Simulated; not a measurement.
# Sb: stress in a strained cell

Aim: deform Sb (equal xx and yy strain of -1 %) and compute stress, forces and field gradients with LAPW, PAW and all-electron datasets made for the crystal.

Computed with an electronic-structure code (DFT PBEsol, scalar-relativistic, unless a step's input says otherwise).

### Step 1. The starting structure

The structure is cubic, space group Fm-3m (No. 225). Conventional cell: a = 4.610 Å, b = 4.610 Å, c = 4.610 Å, α = 90.00°, β = 90.00°, γ = 90.00°. Sb (site symmetry m-3m) has 12 Sb at 3.26 Å as nearest neighbours.

Coordinates:

```
CELL_PARAMETERS angstrom
0.00000 2.30500 2.30500
2.30500 0.00000 2.30500
2.30500 2.30500 0.00000
ATOMIC_POSITIONS crystal
Sb 0.00000 0.00000 0.00000
```

### Step 2. The deformed structure

Space group Fm-3m before, I4/mmm after.

### Step 3. All-electron LAPW

File input.yaml:

```yaml
crystal:
  lattice:
    - [0.0, 2.28195, 2.305]
    - [2.28195, 0.0, 2.305]
    - [2.28195, 2.28195, 0.0]
  atoms:
    - { symbol: Sb, position: [0.0, 0.0, 0.0] }
kpoints:
  mp_grid: { grid: [14, 14, 14] }
  band_path:
    path:
      - [0.0, 0.0, 0.0]
      - [0.0, 0.5, 0.5]
      - [0.25, 0.75, 0.5]
      - [0.0, 0.5, 0.0]
      - [0.0, 0.0, 0.0]
      - [0.5, 0.5, 0.0]
      - [0.3725125, 0.6274875, 0.0]
      - [-0.3725125, 0.3725125, 0.0]
      - [0.0, 0.0, 0.0]
    npoints: 5
scf:
  occupations: { method: fermi_dirac, width: 0.03 }
hamiltonian:
  xc: pbesol
  pseudopotentials: { kind: all_electron, lapw: { basis_error: 0.00025 } }
output:
  forces: true
  stress: true
  eigenvalues: true
```

Launch:

```console
$ dft run input.yaml --threads 1 --pin off --max-ram 3072MiB --backend cpu --events-out ev --progress --plain --runs-dir out
```

Log, cut to the lines that bear on the results:

```text
LAPW: plane waves up to 7.326 Å⁻¹, error target 2.5e-4 eV per atom; small_component_spin mean_spin; Sb in spheres of 1.614 Å, 23 of its electrons in bands, Dirac shells []
[...]
Pseudopotentials: kind: all_electron
Pseudopotential: Sb, LAPW, valence charge 23, Koelling and Harmon's equation, gaussian nucleus
Functional definition: PBEsol
[...]
Crystal: 1 atoms, lattice volume = 24.006 Å³
Basis set: ecut = 204.49350764438873 eV, 169 PW (Γ), exchange–correlation at level 2
Bands: 16, of which v1, the nominal top of the filled ones, is band 12 counted from 1 (11 counted from 0)
Symmetry: 16 space group operations
Space group: I4/mmm (ITA 139), of the structure as read, at distance tolerance 2.9e-5 Å
k-points: 244 of 2744
[...]
SCF iter   1: F=—  HF=-176291.507007 eV  |F-HF|=—  |Δ(HF+E_count)|=         —  Δρ=4.59e-3  dr2=2.88e-3  ethr=1.23e-5  ⟨swp⟩=4.0  Hψ=28862  notcnv=0
[...]
SCF iter   5: F=-176291.496179 eV  HF=-176291.496179 eV  |F-HF|=1.43e-8  |Δ(HF+E_count)|=   1.43e-6  Δρ=9.65e-6  dr2=2.08e-8  ethr=3.03e-8  ⟨swp⟩=2.0  Hψ=10903  notcnv=0
[...]
NSCF: frozen V_eff on 41 k-points
SCF converged after 5 iterations
Free energy (F): -176291.496179 eV
[...]
E sigma→0 (E₀):  -176291.494917 eV
Entropy (-TS):   -0.002523 eV (-2.523 meV/atom)
Fermi energy:    16.826569 eV
[...]
--- Forces (eV/Å), atoms counted from 1 ---
  atom   1  Sb     0.00000000     0.00000000     0.00000000
[...]
--- Stress (GPa, compression-positive) ---
        6.624351       0.000000       0.000000
        0.000000       6.624351      -0.000000
        0.000000      -0.000000       7.790592
  P = ⅓ Tr σ = 7.0131 GPa (70.131 kbar)
--- Band table (eV; the first three rows and the last of 244) ---
  k-point 0: bands = ["-127.5123", "-80.5402", "-80.5402", "-80.5393", "-12.5162", "-12.5096", "-12.5096", "-12.4542", "-12.4504", "2.8933", "22.9712", "22.9712", "22.9840", "26.9250", "27.7932", "27.8589"]
[...]
```

Wall time 10 s (1 thread of Intel Xeon 6975P-C (Granite Rapids), shared host); peak memory 0.45 GiB.

Result: pressure 7.01 GPa; no gap.

### Step 4. PAW on the default files

File input.yaml:

```yaml
crystal:
  lattice:
    - [0.0, 2.28195, 2.305]
    - [2.28195, 0.0, 2.305]
    - [2.28195, 2.28195, 0.0]
  atoms:
    - { symbol: Sb, position: [0.0, 0.0, 0.0] }
kpoints:
  mp_grid: { grid: [14, 14, 14] }
scf:
  occupations: { method: fermi_dirac, width: 0.03 }
hamiltonian:
  xc: pbesol
  pseudopotentials: { kind: paw }
output:
  forces: true
  stress: true
  eigenvalues: true
  efg: { contact_densities: true }
  write_density: true
  write_potential: true
  elf: true
  volumetric_format: npy
```

Launch:

```console
$ dft run input.yaml --threads 1 --pin off --max-ram 3072MiB --backend cpu --events-out ev --progress --plain --runs-dir out
```

Log:

```text
Sb: output.efg is read without spin–orbit coupling, which moves field gradients at and beside such atoms by some per cent and up to a factor of two; PAW files take it under magnetization.noncollinear and magnetization.spin_orbit
Engine: dft
Pseudopotentials: kind: paw
Pseudopotential: Sb, paw, valence charge 15, recommended cutoff 420 eV (normal)
[... 1 set-up line as earlier in the session ...]
  exchange = pbesol_x
  correlation = pbesol_c
Crystal: 1 atoms, lattice volume = 24.006 Å³
Basis set: ecut = 420 eV, 475 PW (Γ), exchange–correlation on 48×48×48 points (8 copies of the dense FFT grid, shifted against one another)
Bands: 12, of which v1, the nominal top of the filled ones, is band 8 counted from 1 (7 counted from 0)
[... 2 set-up lines as earlier in the session ...]
k-points: 244 of 2744
Non-local potential: Sb, projectors of the file, l = 0: 2, l = 1: 2, l = 2: 2, l = 3: 2
PAW form: soft (Blöchl's): semilocal exchange-correlation on the pseudo side does not see the compensation charge
PAW frozen core: Sb, regenerated for the run's functional, and the local potential with it (the file was generated under x = pbe(κ = 0.804, μ = 0.2195149727645171), c = pbe(β = 0.06672455060314922))
PAW one-centre angular grid: Sb, 590 points (default); XC on 64 Gauss nodes
Initial density: superposition of atomic densities (neutral atoms: chi_scale 0, normalization atom), corrected by the library's trained network
Initial wavefunctions: pseudopotential atomic-orbital guess
Functional: x = pbesol(κ = 0.804, μ = 0.12345679012345678), c = pbesol(β = 0.046)
SCF iter   1: F=—  HF=-6407.769910 eV  |F-HF|=—  |Δ(HF+E_count)|=         —  Δρ=3.02e-3  dr2=1.22e-3  ethr=1.77e-3  ⟨swp⟩=6.0  Hψ=17610  notcnv=0
preconditioner: auto → none  [metal: Δε(μ)=0.029 eV  Ē_g=29.024 eV  σ=0.030 eV  W_gap=0.24  n_scr=8 (ndim 8)  ℏωp=29.4 eV  f_vac=0.000  D(μ)=0.87/eV (n_scr^D=8)  sad-step TF]
SCF iter   2: F=—  HF=-6407.768946 eV  |F-HF|=—  |Δ(HF+E_count)|=   9.64e-4  Δρ=1.74e-3  dr2=5.31e-4  ethr=8.15e-6  ⟨swp⟩=1.9  Hψ=5270  notcnv=0
SCF iter   3: F=—  HF=-6407.768830 eV  |F-HF|=—  |Δ(HF+E_count)|=   1.16e-4  Δρ=4.73e-4  dr2=4.84e-5  ethr=3.54e-6  ⟨swp⟩=2.0  Hψ=4756  notcnv=0  defer=1
SCF iter   4: F=—  HF=-6407.768789 eV  |F-HF|=—  |Δ(HF+E_count)|=   4.09e-5  Δρ=6.97e-5  dr2=7.06e-7  ethr=3.23e-7  ⟨swp⟩=2.0  Hψ=4647  notcnv=0
iter 5 did not close the SCF: its close was put off for the readings that it lacked (scf_convergence_deferred on its scf_iter line)
SCF iter   5: F=-6407.768789 eV  HF=-6407.768789 eV  |F-HF|=1.11e-9  |Δ(HF+E_count)|=   8.76e-8  Δρ=1.13e-5  dr2=2.18e-8  ethr=4.70e-9  ⟨swp⟩=2.0  Hψ=4638  notcnv=0
SCF iter   6: F=-6407.768789 eV  HF=-6407.768789 eV  |F-HF|=6.06e-10  |Δ(HF+E_count)|=   3.23e-9  Δρ=2.12e-6  dr2=9.74e-10  ethr=1.45e-10  ⟨swp⟩=6.9  Hψ=17577  notcnv=0
SCF 1 converged in 6 iterations: F = -6407.768789 eV  dr2 = 9.74e-10
SCF converged after 6 iterations
Free energy (F): -6407.768789 eV
Harris-Foulkes:  -6407.768789 eV  (|F-HF|=6.06e-10)
Internal energy: -6407.766260 eV  (E = F + TS)
E sigma→0 (E₀):  -6407.767524 eV
Entropy (-TS):   -0.002529 eV (-2.529 meV/atom)
Fermi energy:    13.510184 eV
--- Per-component energies (eV) ---
  E_band       = -118.605270
  E_kinetic    = 209.036716
  E_local      = -1342.091843  (includes V_loc(G=0)·N_el)
  E_nonlocal   = 363.758637
  E_hartree    = 620.767322
  E_xc         = -138.658323
  E_vxc        = -98.120556  (∫ρ·V_xc dr)
  E_paw        = -4498.955531  (= ΣΔE_a)
  E_vpaw       = -492.724249  (= ΣTr[D̂ρ^β])
  E_aug_tail   = -0.000002  (compensation charges beyond the density's cutoff)
  E_ewald      = -1621.955094
  E_core_change = 0.331857  (= ΣΔE_core)
  E_smearing   = -0.002529  (= −TS)
  E_closure    = -0.000000  (closes the sum)
  Σ components = -6407.768789   (vs F -6407.768789, Δ=0.00e0)
--- Forces (eV/Å), atoms counted from 1 ---
  atom   1  Sb    -0.00000000     0.00000000     0.00000000
  max |Σ_I F_I| component: 1.97e-31 eV/Å
--- Stress (GPa, compression-positive) ---
        6.608616       0.000000       0.000000
        0.000000       6.608616       0.000000
        0.000000       0.000000       7.774707
  P = ⅓ Tr σ = 6.9973 GPa (69.973 kbar)
--- PAW observables at the nuclei: V_zz in 10²¹ V/m², potentials from the cell's mean, atoms counted from 1 ---
  atom   1  Sb V_zz =    -0.575665   η = 0.0000   by run symmetry: allowed
            electrostatic potential = -8413.802574 V   contact ρ = 1348217.606958 e/Å³
--- Band table (eV; the first three rows and the last of 244) ---
  k-point 0: bands = ["-15.8300", "-15.8234", "-15.8234", "-15.7680", "-15.7643", "-0.4252", "19.6576", "19.6576", "19.6705", "23.6153", "24.4597", "24.5254"]
  k-point 1: bands = ["-15.8277", "-15.8218", "-15.8202", "-15.7678", "-15.7644", "-0.3126", "18.5230", "19.4912", "19.4991", "22.9332", "24.7711", "24.8085"]
  k-point 2: bands = ["-15.8242", "-15.8161", "-15.8128", "-15.7656", "-15.7630", "0.0249", "16.2602", "19.0786", "19.1235", "22.5412", "25.3710", "25.4422"]
  k-point 243: bands = ["-15.8894", "-15.8368", "-15.7117", "-15.6919", "-15.6919", "5.8706", "7.8470", "13.9625", "13.9625", "17.8754", "18.1954", "33.0814"]
```

Run time: 3.5 s. Hardware: 1 thread of Intel Xeon 6975P-C (Granite Rapids), shared host; peak memory 0.46 GiB.

This run gives: pressure 7.00 GPa; no gap; Vzz Sb -0.58 (η = 0.00) (10²¹ V/m²).

The fields are shown in the conventional cell of this run's space group, carried over from its grid by interpolation.

Density in a lattice plane of the grid's cell (edges 3.23 and 4.61 Å, at 0.000 of the third edge), which holds Sb.

Values in e/Å³, 12 rows by 8 columns:
```
 9.70  4.05  0.76  0.27  0.18  0.27  0.76  4.05
 1.29  0.84  0.39  0.19  0.14  0.19  0.39  0.84
 0.34  0.29  0.20  0.14  0.13  0.14  0.20  0.29
 0.14  0.14  0.14  0.14  0.14  0.14  0.14  0.14
 0.08  0.09  0.12  0.16  0.18  0.16  0.12  0.09
 0.07  0.08  0.12  0.17  0.20  0.17  0.12  0.08
 0.08  0.09  0.12  0.16  0.18  0.16  0.12  0.09
 0.14  0.14  0.14  0.14  0.14  0.14  0.14  0.14
 0.34  0.29  0.20  0.14  0.13  0.14  0.20  0.29
 1.29  0.84  0.39  0.19  0.14  0.19  0.39  0.84
 9.70  4.05  0.76  0.27  0.18  0.27  0.76  4.05
23.06  8.90  1.09  0.31  0.20  0.31  1.09  8.90
```
Columns run along the first of these edges and rows up along the second, over one cell in 8 and 12 even steps from the bottom left corner. Atoms in the plane (fractional): Sb at (0.00, 0.00).

ELF in the same plane.

Ten even steps from '0' (0.00) to '9' (0.42):
```
0014899979998410
1136899878998631
5678998656899876
8889997545799988
9999975444579999
9987655444556789
6555555555555555
3334556676655433
2234567777765432
2223567888765322
2234567777765432
3334556676655433
6555555555555555
9987655444556789
9999975444579999
8889997545799988
5678998656899876
1136899878998631
0014899979998410
0003799989997300
```
Columns run along the first of these edges and rows up along the second, over one cell in 16 and 20 even steps from the bottom left corner. Atoms in the plane (fractional): Sb at (0.00, 0.00).

Both are smooth fields of the valence electrons: close to the nuclei they are not physical.

### Step 5. Datasets made for this crystal

input.yaml: that of step 4 with these lines changed.

```diff
@@ -13,3 +13,3 @@
   xc: pbesol
-  pseudopotentials: { kind: paw }
+  pseudopotentials: { kind: all_electron, datasets: crystal }
 output:
@@ -19,5 +19 @@
   efg: { contact_densities: true }
-  write_density: true
-  write_potential: true
-  elf: true
-  volumetric_format: npy
```

Launch:

```console
$ dft run input.yaml --threads 1 --pin off --max-ram 3072MiB --backend cpu --events-out ev --progress --plain --runs-dir out
```

Log, cut to the lines that bear on the results:

```text
[...]
Sb: output.efg is read without spin–orbit coupling, which moves field gradients at and beside such atoms by some per cent and up to a factor of two; PAW files take it under magnetization.noncollinear and magnetization.spin_orbit
[...]
[... 1 set-up line as earlier in the session ...]
Pseudopotential: Sb, paw, valence charge 15, recommended cutoff 180 eV (normal), Koelling and Harmon's equation, gaussian nucleus
[... 1 set-up line as earlier in the session ...]
[...]
Crystal: 1 atoms, lattice volume = 24.006 Å³
Basis set: ecut = 180 eV, 137 PW (Γ), exchange–correlation on 30×30×30 points (8 copies of the dense FFT grid, shifted against one another)
Bands: 7, of which v1, the nominal top of the filled ones, is band 3 counted from 1 (2 counted from 0)
[... 2 set-up lines as earlier in the session ...]
k-points: 244 of 2744
[...]
Fermi energy:    16.826588 eV
[...]
  The terms above E_closure are by the made datasets' own strengths, without shells solved beside the bands.
--- Forces (eV/Å), atoms counted from 1 ---
  atom   1  Sb    -0.00000000     0.00000000    -0.00000000
[...]
--- Stress (GPa, compression-positive) ---
        6.626042       0.000000       0.000000
        0.000000       6.626042       0.000000
        0.000000       0.000000       7.792460
  P = ⅓ Tr σ = 7.0148 GPa (70.148 kbar)
  It holds what live shells' own plane waves past their cutoff add
--- PAW observables at the nuclei: V_zz in 10²¹ V/m², potentials from the cell's mean, atoms counted from 1 ---
  atom   1  Sb V_zz =    -0.577264   η = 0.0000   by run symmetry: allowed
            electrostatic potential = -8411.821676 V   contact ρ = 1348089.173536 e/Å³
--- Band table (eV; the first three rows and the last of 244) ---
  k-point 0: bands = ["2.8933", "22.9712", "22.9712", "22.9841", "26.9249"]
[...]
```

Run time: 4.3 s. Hardware: 1 thread of Intel Xeon 6975P-C (Granite Rapids), shared host; peak memory 0.41 GiB.

Result: pressure 7.01 GPa; no gap; Vzz Sb -0.58 (η = 0.00) (10²¹ V/m²).

### Step 6. Stress and forces compared

Stress (GPa, compression positive):

```csv
method,xx,yy,zz,yz,xz,xy
LAPW,6.62,6.62,7.79,0.00,0.00,0.00
PAW,6.61,6.61,7.77,0.00,0.00,0.00
crystal datasets,6.63,6.63,7.79,0.00,0.00,0.00
```

```
          method  pressure (GPa)  Vzz Sb (10²¹ V/m²)  SCF cycles, all passes
            LAPW            7.01                   –                       5
             PAW            7.00               -0.58                       6
crystal datasets            7.01               -0.58                       6
```

### Step 7. Summary of results

| quantity | value |
| --- | --- |
| pressure | LAPW 7.01, PAW 7.00, crystal datasets 7.01 GPa |
| largest shear or deviatoric stress (LAPW) | 0.78 GPa |

**Reading.** The largest part of the stress beyond the pressure is 0.78 GPa in size, in the zz component. No run of the undeformed cell stands beside it, so the pressure holds what the given cell had before the change. PAW: stress within 0.02 GPa of LAPW. Crystal datasets: stress within 0.01 GPa of LAPW. Spin-orbit coupling is left out, though the cell holds Sb; in elements this heavy it can shift bands and gaps by tenths of an eV.
